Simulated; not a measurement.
# InP: the cost of one run

Computed with an electronic-structure code (DFT r2SCAN, scalar-relativistic, plane waves, PAW, unless a step's input says otherwise).

The COD entry's cell or inner coordinates are ideal or old and differ from later refinements, so a difference from it is no clean test against experiment.

1 further run of the same task is left out (set aside as unsound or not needed).

**1. The structure to begin with**

It takes space group F-43m (No. 216, cubic). The conventional cell has a = 5.861 Å, b = 5.861 Å, c = 5.861 Å, α = 90.00°, β = 90.00°, γ = 90.00°. In (site symmetry -43m) is surrounded by 4 P at 2.54 Å. P (site symmetry -43m) has 4 In at 2.54 Å as nearest neighbours.

Structure file:

```cif
data_structure
_symmetry_space_group_name_H-M 'P 1'
_symmetry_Int_Tables_number 1
_cell_length_a 4.1444
_cell_length_b 4.1444
_cell_length_c 4.1444
_cell_angle_alpha 60.000
_cell_angle_beta 60.000
_cell_angle_gamma 60.000
_cell_volume 50.33
loop_
_atom_site_label
_atom_site_type_symbol
_atom_site_fract_x
_atom_site_fract_y
_atom_site_fract_z
_atom_site_occupancy
In1 In 0.00000 0.00000 0.00000 1
P1 P 0.75000 0.75000 0.75000 1
```

The cell is taken as given, not relaxed at this level.

**2. Zero of energy**

The reference gives a free energy of -6371.7319 eV, pressure 1.68 GPa, largest force 0.000 eV/Å and gap on the mesh 1.16 eV. It was computed beforehand with the settings of the runs below.

**3. Next: an energy map of one atom**

Atom 2 (P) is moved by p along (0.707, 0.707, 0.000) and q along (0.000, 0.000, 1.000) (Å), all else fixed; its images in the other cells move with it. Points alike by symmetry are run once.

**4. Point p = -0.600, q = -0.600**

The input, input.yaml:

```yaml
crystal:
  lattice:
    - [0.0, 2.9305, 2.9305]
    - [2.9305, 0.0, 2.9305]
    - [2.9305, 2.9305, 0.0]
  atoms:
    - { symbol: In, position: [0.0, 0.0, 0.0] }
    - { symbol: P, position: [0.6476283911, 0.6476283911, 0.7075962912] }
basis:
  ecutwfc: 500
kpoints:
  mp_grid: { grid: [8, 8, 8] }
hamiltonian:
  xc: r2scan
scf:
  occupations: { method: gaussian, width: 0.05 }
output:
  forces: true
  stress: true
  eigenvalues: true
```

Run with:

```console
> dft run input.yaml --threads 1 --pin off --max-ram 2560MiB --backend cpu --events-out ev --progress --plain --runs-dir out
```

**Question.** How long does this run take on 1 thread of Intel Xeon at 2.70GHz, shared host, and how much memory does it need?

About 24 s, with a peak of 0.61 GiB.
